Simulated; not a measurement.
# MgS2I3: what a guessed cell relaxes into, part 4 of 4

The task: take a trial cell of MgS2I3 to zero force and stress.

DFT PBE, scalar-relativistic, plane waves, PAW.

## (5) Changed: n_extra_bands 1

File input.yaml:

```yaml
crystal:
  lattice:
    - [3.9812254533, 0.0, 0.0]
    - [0.0, 3.9812254533, 0.0]
    - [0.0, 0.0, 13.044930397]
  atoms:
    - { symbol: Mg, position: [0.5, 0.5, 0.5] }
    - { symbol: S, position: [0.5, 0.5, 0.9211292133] }
    - { symbol: S, position: [0.5, 0.5, 0.0788707867] }
    - { symbol: I, position: [0.0, 0.0, 0.0] }
    - { symbol: I, position: [0.0, 0.0, 0.6383437984] }
    - { symbol: I, position: [0.0, 0.0, 0.3616562016] }
basis:
  ecutwfc: 420
kpoints:
  mp_grid: { grid: [10, 10, 4] }
hamiltonian:
  xc: pbe
scf:
  occupations: { method: gaussian, width: 0.1 }
  n_extra_bands: 1
output:
  forces: true
  eigenvalues: true
  stress: true
```

On the command line:

```
$ dft run input.yaml --threads 1 --pin off --max-ram 2048MiB --backend cpu --events-out ev --progress --plain --runs-dir out
```

The log of the run, cut to the lines that bear on the results:

```text
Warning: RAYON_NUM_THREADS=1 ignored (pool sized by the plan → 1); use --threads N
scf.n_extra_bands = 1 over 37 filled bands (N_el = 73.0): the run solves 38 bands
[...]
Pseudopotentials: kind: paw
Pseudopotential: Mg, paw, valence charge 10, recommended cutoff 420 eV (normal), Mg.paw
Pseudopotential: S, paw, valence charge 6, recommended cutoff 420 eV (normal), S.paw
Pseudopotential: I, paw, valence charge 17, recommended cutoff 420 eV (normal), I.paw
[...]
  atom   3  S      0.00000000     0.00000000     0.00211631
  atom   4  I     -0.00000000     0.00000000     0.00000000
  atom   5  I      0.00000000     0.00000000     0.00270016
  atom   6  I     -0.00000000     0.00000000    -0.00270016
[...]
--- Stress (GPa, compression-positive) ---
        0.005147       0.000000       0.000000
        0.000000       0.005147       0.000000
        0.000000       0.000000       0.013942
  P = ⅓ Tr σ = 0.0081 GPa (0.081 kbar)
--- Band table (eV; the first three rows and the last of 63) ---
[...]
```

Wall time 19 s (1 thread of Intel Xeon Platinum 8488C (Sapphire Rapids), shared host); peak memory 0.71 GiB.

```tsv
run	ending	energy change	pressure (GPa)	gap (eV)	force (eV/Å)	cycles	time
step 4	converged	0	0.0	0.00	0.00	-	3.1 min
variant	converged	0.0 meV/atom	0.0	0.00	0.00	7	19 s
```

With the changed band count the energy agrees within 0.5 meV/atom.

## (6) Results

What follows sums up all 4 parts. Changes of volume or cell count from the first structure of part 1.

| quantity | value |
| --- | --- |
| symmetry at the end (tolerance 0.05 Å) | space group P4/mmm (No. 123) |
| conventional cell | a = 3.981 Å, b = 3.981 Å, c = 13.045 Å, α = 90.00°, β = 90.00°, γ = 90.00° |
| volume | 34.46 Å³/atom |
| energy over the elements | +0.08 eV/atom |
| gap on the mesh | none (metal) |

What this shows: The space group P4/mmm (No. 123) is kept, and the volume per atom shrinks by 10.3 % from the first guess. The formation energy is positive, so the separate elements lie lower. No finished test with a distortion of lower symmetry is shown, so the end may be a saddle point. Spin-orbit coupling is left out for I. The final runs have no spin polarisation, so no magnetic state was tried and one may lie lower. Layers here are held mostly by dispersion, which this level lacks, so their spacing and the stiffness across them are unreliable there.
